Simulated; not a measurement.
# RhPb: vibrational, elastic and dielectric response, part 2 of 4

This session takes RhPb and sets out to find the equilibrium cell, relax to small forces and stress, compute the phonons at Γ and, if it has a gap, its response to an electric field, read the electric field gradients at the nuclei and get the elastic tensor.

DFT LDA, scalar-relativistic, plane waves, PAW. The steps go on from the part before.

### 4 A stricter relaxation, with the smearing for a metal

The response runs start from a cell at rest, found with their own mesh and filling of the bands.

input.yaml

```yaml
crystal:
  lattice:
    - [5.6184837498, 0.0, 0.0]
    - [-2.8092418749, 4.8657496581, 0.0]
    - [0.0, 0.0, 4.4017538547]
  atoms:
    - { symbol: Rh, position: [0.5, 0.0, 0.0] }
    - { symbol: Rh, position: [0.5, 0.5, 0.0] }
    - { symbol: Rh, position: [0.0, 0.5, 0.0] }
    - { symbol: Pb, position: [0.3333333333, 0.6666666667, 0.5] }
    - { symbol: Pb, position: [0.6666666667, 0.3333333333, 0.5] }
    - { symbol: Pb, position: [0.0, 0.0, 0.0] }
basis:
  ecutwfc: 420
kpoints:
  mp_grid: { grid: [6, 6, 8] }
hamiltonian:
  xc: lda
scf:
  occupations: { method: fermi_dirac, width: 0.15 }
output:
  forces: true
  stress: true
  eigenvalues: true
relax:
  adjacent_minimum: "off"
  f_tol: 0.001
  max_steps: 60
  cell: { stress_tol: 0.01 }
```

The run is started by

```bash
> dft run input.yaml --threads 2 --pin off --max-ram 6144MiB --backend cpu --events-out ev --progress --plain --runs-dir out
```

Standard output:

```text
Warning: RAYON_NUM_THREADS=2 ignored (pool sized by the plan → 2); use --threads N
band count auto-derived: 57 (N_el = 93.0; filled up to band 47; 56 by the electrons, moments and atoms)
Engine: dft, aarch64-unknown-linux-gnu
Pseudopotentials: kind: paw
Pseudopotential: Rh, paw, valence charge 17, recommended cutoff 420 eV (normal), Rh.paw
Pseudopotential: Pb, paw, valence charge 14, recommended cutoff 420 eV (normal), Pb.paw
Functional definition: SPW92
  exchange = slater_x
  correlation = pw_c
Crystal: 6 atoms, lattice volume = 120.336 Å³
Basis set: ecut = 420 eV, 2343 PW (Γ)
Bands: 57, of which v1, the nominal top of the filled ones, is band 47 counted from 1 (46 counted from 0)
Symmetry: 24 space group operations
Space group: P6/mmm (ITA 191), of the structure as read, at distance tolerance 4.9e-5 Å
k-points: 35 of 288
Non-local potential: Rh, projectors of the file, l = 0: 3, l = 1: 2, l = 2: 2, l = 3: 1
Non-local potential: Pb, projectors of the file, l = 0: 2, l = 1: 2, l = 2: 2, l = 3: 2
PAW form: soft (Blöchl's): semilocal exchange-correlation on the pseudo side does not see the compensation charge
PAW frozen core: Rh, regenerated for the run's functional, and the local potential with it (the file was generated under x = pbe(κ = 0.804, μ = 0.2195149727645171), c = pbe(β = 0.06672455060314922))
PAW frozen core: Pb, regenerated for the run's functional, and the local potential with it (the file was generated under x = pbe(κ = 0.804, μ = 0.2195149727645171), c = pbe(β = 0.06672455060314922))
PAW one-centre angular grid: Rh, 590 points (default); XC on 64 Gauss nodes
PAW one-centre angular grid: Pb, 590 points (default); XC on 64 Gauss nodes
Initial density: superposition of atomic densities (neutral atoms: chi_scale 0, normalization atom), corrected by the library's trained network
Initial wavefunctions: pseudopotential atomic-orbital guess
Functional: x = slater, c = lda
SCF iter   1: F=—  HF=-53643.608163 eV  |F-HF|=—  |Δ(HF+E_count)|=         —  Δρ=1.04e-2  dr2=1.49e-1  ethr=1.77e-3  ⟨swp⟩=8.7  Hψ=8862  notcnv=0  defer=11
preconditioner: auto → LDOS  [metal: Δε(μ)=0.025 eV  Ē_g=13.270 eV  σ=0.150 eV  W_gap=0.04  n_scr=32 (ndim 8)  ℏωp=28.1 eV  f_vac=0.028  D(μ)=2.54/eV (n_scr^D=20)  β→1.0]
SCF iter   2: F=—  HF=-53643.603855 eV  |F-HF|=—  |Δ(HF+E_count)|=   4.31e-3  Δρ=9.06e-3  dr2=1.08e-1  ethr=1.61e-4  ⟨swp⟩=2.9  Hψ=4182  notcnv=0  defer=19
SCF iter   3: F=—  HF=-53643.581570 eV  |F-HF|=—  |Δ(HF+E_count)|=   2.23e-2  Δρ=1.15e-3  dr2=1.65e-3  ethr=1.16e-4  ⟨swp⟩=2.0  Hψ=2531  notcnv=0  defer=19
SCF iter   4: F=—  HF=-53643.581360 eV  |F-HF|=—  |Δ(HF+E_count)|=   2.09e-4  Δρ=1.78e-4  dr2=3.92e-5  ethr=1.78e-6  ⟨swp⟩=2.0  Hψ=2554  notcnv=0  defer=19
SCF iter   5: F=—  HF=-53643.581359 eV  |F-HF|=—  |Δ(HF+E_count)|=   1.44e-6  Δρ=5.68e-5  dr2=4.56e-6  ethr=4.21e-8  ⟨swp⟩=2.0  Hψ=3086  notcnv=0  defer=19
SCF iter   6: F=—  HF=-53643.581359 eV  |F-HF|=—  |Δ(HF+E_count)|=   1.87e-7  Δρ=1.13e-5  dr2=1.94e-7  ethr=4.91e-9  ⟨swp⟩=2.2  Hψ=3068  notcnv=0  defer=19
SCF iter   7: F=-53643.581359 eV  HF=-53643.581359 eV  |F-HF|=1.49e-8  |Δ(HF+E_count)|=   3.60e-8  Δρ=3.96e-6  dr2=2.10e-8  ethr=1.08e-10  ⟨swp⟩=9.9  Hψ=9113  notcnv=0
SCF 1 converged in 7 iterations: F = -53643.581359 eV  dr2 = 2.10e-8
relax step   1: F+E_penalty+E_count = -53643.58135883 eV  Δ(F+E_penalty+E_count) = +0.000e0 eV  max|allowed force component| = 7.401e-17 eV/Å  Δτ_max = 0.0000 Å  P = +0.131 GPa  Ω = 120.336 Å³  (7 SCF iters, dr2 threshold 1.00e-7 eV, accepted)
Crystal: 6 atoms, lattice volume = 120.610 Å³
Initial density: handed on by an earlier stage of this run
Initial wavefunctions: those handed on with the density
iter 1 solved again at ethr=2.91e-8 eV; its pass at ethr=3.10e-3 eV (dr2=2.71e-5 eV) is discarded
SCF iter   1: F=—  HF=-53643.581319 eV  |F-HF|=—  |Δ(HF+E_count)|=         —  Δρ=2.03e-4  dr2=1.94e-5  ethr=2.91e-8  ⟨swp⟩=3.4  Hψ=9961  notcnv=0
preconditioner: auto → LDOS  [metal: Δε(μ)=0.014 eV  Ē_g=13.274 eV  σ=0.150 eV  W_gap=0.02  n_scr=32 (ndim 8)  ℏωp=28.1 eV  f_vac=0.030  D(μ)=2.42/eV (n_scr^D=8)  β→1.0]
SCF iter   2: F=—  HF=-53643.581317 eV  |F-HF|=—  |Δ(HF+E_count)|=   1.63e-6  Δρ=9.55e-5  dr2=9.77e-6  ethr=2.09e-8  ⟨swp⟩=2.0  Hψ=3464  notcnv=0
SCF iter   3: F=—  HF=-53643.581315 eV  |F-HF|=—  |Δ(HF+E_count)|=   2.31e-6  Δρ=3.09e-5  dr2=1.13e-6  ethr=1.05e-8  ⟨swp⟩=2.0  Hψ=3453  notcnv=0
SCF iter   4: F=-53643.581315 eV  HF=-53643.581315 eV  |F-HF|=1.76e-8  |Δ(HF+E_count)|=   2.54e-7  Δρ=5.19e-6  dr2=2.39e-8  ethr=2.15e-10  ⟨swp⟩=5.3  Hψ=8451  notcnv=0
SCF 2 converged in 4 iterations: F = -53643.581315 eV  dr2 = 2.39e-8
relax step   2: F+E_penalty+E_count = -53643.58131484 eV  Δ(F+E_penalty+E_count) = +4.399e-5 eV  max|allowed force component| = 8.172e-17 eV/Å  Δτ_max = 0.0000 Å  P = -0.184 GPa  Ω = 120.610 Å³  energy of the carried Pulay correction = -6.213e-5 eV  (4 SCF iters, dr2 threshold 2.00e-7 eV, accepted)
Crystal: 6 atoms, lattice volume = 120.437 Å³
iter 1 solved again at ethr=4.96e-9 eV; its pass at ethr=3.10e-3 eV (dr2=4.61e-6 eV) is discarded
SCF iter   1: F=—  HF=-53643.581466 eV  |F-HF|=—  |Δ(HF+E_count)|=         —  Δρ=8.23e-5  dr2=5.19e-6  ethr=4.96e-9  ⟨swp⟩=3.4  Hψ=10349  notcnv=0
preconditioner: auto → LDOS  [metal: Δε(μ)=0.012 eV  Ē_g=13.282 eV  σ=0.150 eV  W_gap=0.02  n_scr=32 (ndim 8)  ℏωp=28.1 eV  f_vac=0.030  D(μ)=2.42/eV (n_scr^D=8)  β→1.0]
SCF iter   2: F=—  HF=-53643.581465 eV  |F-HF|=—  |Δ(HF+E_count)|=   6.10e-7  Δρ=4.78e-5  dr2=2.45e-6  ethr=4.96e-9  ⟨swp⟩=2.1  Hψ=3558  notcnv=0
SCF iter   3: F=—  HF=-53643.581465 eV  |F-HF|=—  |Δ(HF+E_count)|=   6.27e-7  Δρ=1.72e-5  dr2=3.38e-7  ethr=2.63e-9  ⟨swp⟩=2.0  Hψ=3533  notcnv=0
SCF iter   4: F=-53643.581465 eV  HF=-53643.581465 eV  |F-HF|=9.90e-9  |Δ(HF+E_count)|=   8.15e-8  Δρ=3.08e-6  dr2=1.31e-8  ethr=1.75e-10  ⟨swp⟩=6.5  Hψ=7463  notcnv=0
SCF 3 converged in 4 iterations: F = -53643.581465 eV  dr2 = 1.31e-8
relax step   3: F+E_penalty+E_count = -53643.58146473 eV  Δ(F+E_penalty+E_count) = -1.499e-4 eV  max|allowed force component| = 9.252e-17 eV/Å  Δτ_max = 0.0000 Å  P = +0.015 GPa  Ω = 120.437 Å³  energy of the carried Pulay correction = -2.090e-5 eV  (4 SCF iters, dr2 threshold 1.62e-7 eV, accepted)
Crystal: 6 atoms, lattice volume = 120.451 Å³
iter 1 solved again at ethr=3.50e-10 eV; its pass at ethr=3.10e-3 eV (dr2=3.26e-7 eV) is discarded
SCF iter   1: F=—  HF=-53643.581463 eV  |F-HF|=—  |Δ(HF+E_count)|=         —  Δρ=1.63e-5  dr2=2.76e-7  ethr=3.50e-10  ⟨swp⟩=3.0  Hψ=9945  notcnv=0
SCF iter   2: F=—  HF=-53643.581463 eV  |F-HF|=—  |Δ(HF+E_count)|=   5.94e-8  Δρ=6.71e-6  dr2=5.14e-8  ethr=2.96e-10  ⟨swp⟩=2.1  Hψ=3197  notcnv=0
SCF iter   3: F=—  HF=-53643.581463 eV  |F-HF|=—  |Δ(HF+E_count)|=   1.84e-8  Δρ=1.24e-6  dr2=2.02e-9  ethr=5.53e-11  ⟨swp⟩=2.0  Hψ=3198  notcnv=0
SCF iter   4: F=-53643.581463 eV  HF=-53643.581463 eV  |F-HF|=4.37e-11  |Δ(HF+E_count)|=  4.87e-10  Δρ=2.35e-7  dr2=8.44e-11  ethr=1.57e-12  ⟨swp⟩=5.1  Hψ=6619  notcnv=0
SCF 4 converged in 4 iterations: F = -53643.581463 eV  dr2 = 8.44e-11
relax step   4: F+E_penalty+E_count = -53643.58146260 eV  Δ(F+E_penalty+E_count) = +2.134e-6 eV  max|allowed force component| = 4.626e-17 eV/Å  Δτ_max = 0.0000 Å  P = -0.001 GPa  Ω = 120.451 Å³  energy of the carried Pulay correction = -2.474e-5 eV  (4 SCF iters, dr2 threshold 1.46e-9 eV, accepted)
Initial wavefunctions: pseudopotential atomic-orbital guess (no wavefunctions were taken with the density)
iter 1 solved again at ethr=2.56e-8 eV; its pass at ethr=3.10e-3 eV (dr2=2.38e-5 eV) is discarded
SCF iter   1: F=—  HF=-53643.581484 eV  |F-HF|=—  |Δ(HF+E_count)|=         —  Δρ=1.30e-5  dr2=4.81e-9  ethr=2.56e-8  ⟨swp⟩=4.4  Hψ=15113  notcnv=0
SCF iter   2: F=—  HF=-53643.581485 eV  |F-HF|=—  |Δ(HF+E_count)|=   1.18e-6  Δρ=3.68e-7  dr2=1.62e-10  ethr=5.18e-12  ⟨swp⟩=3.7  Hψ=5147  notcnv=0
SCF iter   3: F=—  HF=-53643.581485 eV  |F-HF|=—  |Δ(HF+E_count)|=  2.91e-11  Δρ=2.87e-7  dr2=1.19e-10  ethr=1.00e-12  ⟨swp⟩=2.0  Hψ=3094  notcnv=0
SCF iter   4: F=—  HF=-53643.581485 eV  |F-HF|=—  |Δ(HF+E_count)|=  1.46e-11  Δρ=1.14e-7  dr2=1.71e-11  ethr=1.00e-12  ⟨swp⟩=1.0  Hψ=1995  notcnv=0
SCF iter   5: F=-53643.581485 eV  HF=-53643.581485 eV  |F-HF|=1.46e-11  |Δ(HF+E_count)|=    0.00e0  Δρ=2.85e-8  dr2=1.01e-12  ethr=1.00e-12  ⟨swp⟩=7.9  Hψ=10368  notcnv=0
SCF 5 converged in 5 iterations: F = -53643.581485 eV  dr2 = 1.01e-12
relax step   5: F+E_penalty+E_count = -53643.58148510 eV  Δ(F+E_penalty+E_count) = -2.250e-5 eV  max|allowed force component| = 3.701e-17 eV/Å  Δτ_max = 0.0000 Å  P = -0.001 GPa  Ω = 120.451 Å³  stress off target by 1.97e-3 GPa  SCF on the basis re-selected at this cell (its energy is not comparable with the rows above)  (5 SCF iters)
basis re-selected at this cell: Δ(F+E_penalty+E_count) = -2.250e-5 eV, ΔP = +0.000 GPa vs the last step (what re-selecting the basis moved, of the pressure what is left beyond the Pulay correction that the steps carried, after the strain that the cell walked since its last selection, with what the two solves' SCF thresholds leave and, on support functions, any second-order correction that the steps lacked; it is no measure of the basis error at this ecutwfc). This SCF's stress stands 1.97e-3 GPa from its target on what of the cell is left free (relax.cell.stress_tol is 1.00e-2 GPa) and its largest allowed force component is 3.70e-17 eV/Å (relax.f_tol is 1.00e-3 eV/Å): within both
SCF converged after 5 iterations
Free energy (F): -53643.581485 eV
Harris-Foulkes:  -53643.581485 eV  (|F-HF|=1.46e-11)
Internal energy: -53643.387364 eV  (E = F + TS)
E sigma→0 (E₀):  -53643.484425 eV
Entropy (-TS):   -0.194121 eV (-32.353 meV/atom)
Fermi energy:    15.681946 eV
--- Per-component energies (eV) ---
  E_band       = -482.298766
  E_kinetic    = 2613.859228
  E_local      = -9766.388812  (includes V_loc(G=0)·N_el)
  E_nonlocal   = 2155.068733
  E_hartree    = 3808.370560
  E_xc         = -1319.915393
  E_vxc        = -1236.898859  (∫ρ·V_xc dr)
  E_paw        = -40719.546705  (= ΣΔE_a)
  E_vpaw       = -1864.682516  (= ΣTr[D̂ρ^β])
  E_aug_tail   = 0.002372  (compensation charges beyond the density's cutoff)
  E_ewald      = -10416.471653
  E_core_change = 1.634306  (= ΣΔE_core)
  E_smearing   = -0.194121  (= −TS)
  E_closure    = 0.000000  (closes the sum)
  Σ components = -53643.581485   (vs F -53643.581485, Δ=0.00e0)
--- Forces (eV/Å), atoms counted from 1 ---
  atom   1  Rh     0.00000000    -0.00000000     0.00000000
  atom   2  Rh     0.00000000    -0.00000000     0.00000000
  atom   3  Rh     0.00000000     0.00000000     0.00000000
  atom   4  Pb     0.00000000     0.00000000     0.00000000
  atom   5  Pb    -0.00000000    -0.00000000     0.00000000
  atom   6  Pb     0.00000000     0.00000000     0.00000000
  max |Σ_I F_I| component: 9.25e-18 eV/Å
--- Stress (GPa, compression-positive) ---
       -0.001968      -0.000000       0.000000
       -0.000000      -0.001968       0.000000
        0.000000       0.000000       0.001499
  P = ⅓ Tr σ = -0.0008 GPa (-0.008 kbar)
--- Band table (eV; the first three rows and the last of 35) ---
  k-point 0: bands = ["-62.2280", "-62.1944", "-62.1944", "-30.4686", "-30.2726", "-30.2726", "-30.2709", "-30.2319", "-30.2319", "-30.0910", "-30.0910", "-30.0744", "-1.3658", "-1.3066", "-1.3066", "-1.2968", "-1.2589", "-1.2589", "-1.2368", "-1.2368", "-1.1624", "-1.1624", "-1.1285", "-1.1285", "-1.1178", "-1.1178", "-1.0806", "3.8900", "6.7185", "8.5157", "10.7226", "11.2323", "11.2323", "11.2940", "12.3910", "12.3910", "13.1633", "13.1633", "13.6665", "13.6665", "13.8195", "14.6585", "14.7426", "14.7426", "14.7822", "14.7822", "15.6694", "16.3427", "17.7868", "17.7868", "18.7342", "19.5400", "20.2008", "20.2008", "21.0701", "22.6362", "23.1775"]
  k-point 1: bands = ["-62.2280", "-62.1944", "-62.1944", "-30.4682", "-30.2726", "-30.2726", "-30.2715", "-30.2319", "-30.2319", "-30.0910", "-30.0910", "-30.0744", "-1.3553", "-1.3047", "-1.3047", "-1.2918", "-1.2571", "-1.2571", "-1.2560", "-1.2560", "-1.1526", "-1.1526", "-1.1431", "-1.1431", "-1.1010", "-1.1010", "-1.0866", "4.0189", "6.7043", "8.2641", "11.0938", "11.1899", "11.3866", "11.3866", "12.4147", "12.4147", "12.9066", "12.9066", "13.3934", "13.9398", "13.9398", "14.6442", "14.7465", "14.7465", "14.7596", "14.7596", "15.7488", "16.3430", "17.4669", "17.4669", "18.0736", "20.1330", "20.1330", "20.2081", "20.2920", "22.5140", "22.5140"]
  k-point 2: bands = ["-62.2280", "-62.1944", "-62.1944", "-30.4674", "-30.2730", "-30.2728", "-30.2728", "-30.2318", "-30.2318", "-30.0911", "-30.0911", "-30.0744", "-1.3311", "-1.3094", "-1.3094", "-1.2856", "-1.2856", "-1.2789", "-1.2541", "-1.2541", "-1.1469", "-1.1469", "-1.1400", "-1.1400", "-1.1010", "-1.0864", "-1.0864", "4.3900", "6.6162", "7.8484", "10.5206", "11.7635", "11.7635", "12.2373", "12.5568", "12.5568", "12.5588", "12.5588", "12.8374", "14.3345", "14.3345", "14.6101", "14.7168", "14.7168", "14.7547", "14.7547", "15.6650", "16.3436", "16.5837", "16.5837", "17.1344", "18.6471", "19.9164", "19.9164", "21.8092", "21.8092", "22.0965"]
  k-point 34: bands = ["-62.2111", "-62.2111", "-62.1944", "-30.3260", "-30.3260", "-30.2534", "-30.2534", "-30.2316", "-30.2040", "-30.1625", "-30.1286", "-30.1286", "-1.4211", "-1.3389", "-1.3151", "-1.3151", "-1.2711", "-1.2342", "-1.2342", "-1.2102", "-1.2102", "-1.1135", "-1.1135", "-1.1122", "-1.0710", "-1.0710", "-0.9827", "6.3417", "6.3417", "6.8966", "10.7490", "10.7490", "10.7576", "11.9916", "11.9916", "12.5137", "12.7038", "12.7038", "13.2496", "13.2496", "13.8023", "14.1503", "14.3464", "14.3464", "14.4962", "14.4962", "15.0049", "15.1127", "16.9618", "18.7761", "18.7761", "19.9882", "20.1323", "20.1323", "22.6558", "24.8213", "24.8213"]
--- Relaxed structure (4 steps of the walk, 4 accepted, 1 SCFs on fresh bases) ---
  F+E_penalty+E_count = -53643.58148510 eV   max|allowed force component| = 3.701e-17 eV/Å   (the final SCF, on the basis selected at the relaxed cell)
  cell:  # Å, volume = 120.4507 Å³
    - [5.617622644540906, 0.0, 0.0]
    - [-2.808811322270453, 4.865003919047144, 0.0]
    - [0.0, 0.0, 4.407308134285523]
  atoms:
    - { symbol: Rh, position: [0.5, 3.6832655506251997e-35, 0.0] }
    - { symbol: Rh, position: [0.5, 0.5, 0.0] }
    - { symbol: Rh, position: [0.0, 0.5, 0.0] }
    - { symbol: Pb, position: [0.3333333333333333, 0.6666666666666667, 0.5] }
    - { symbol: Pb, position: [0.6666666666666667, 0.33333333333333337, 0.5] }
    - { symbol: Pb, position: [6.001879173749212e-35, 4.178032564888287e-35, 0.0] }
```

Run time: 40 s. Hardware: 2 threads of Arm Neoverse V2, shared host; peak memory 0.5 GiB.

The steps of the relaxation:

| step | energy from step 1 (eV/cell) | largest force component (eV/Å) | pressure (GPa) | volume (Å³) |
| --- | --- | --- | --- | --- |
| 1 | 0.0000 | 0.0000 | 0.13 | 120.34 |
| 2 | 0.0000 | 0.0000 | -0.18 | 120.61 |
| 3 | -0.0001 | 0.0000 | 0.02 | 120.44 |
| 4 | -0.0001 | 0.0000 | 0.00 | 120.45 |
| 5 | -0.0001 | 0.0000 | 0.00 | 120.45 |

Step 1 is the start. Step 5 repeats the geometry before it on a plane-wave basis chosen anew for that cell, so its energy need not be comparable with the rows above.

|  | before | after | change |
| --- | --- | --- | --- |
| a (Å) | 5.618 | 5.618 | 0.0 % |
| b (Å) | 5.618 | 5.618 | 0.0 % |
| c (Å) | 4.402 | 4.407 | +0.1 % |
| volume (Å³/atom) | 20.06 | 20.08 | +0.1 % |
| shortest distance (Å) | 2.734 | 2.736 | +0.1 % |
| space group (0.01 Å) | P6/mmm | P6/mmm | same |

Forces and stress were held to the start's 24 operations: a distortion of lower symmetry was not tested.

(Part 2 of 4 ends here.)
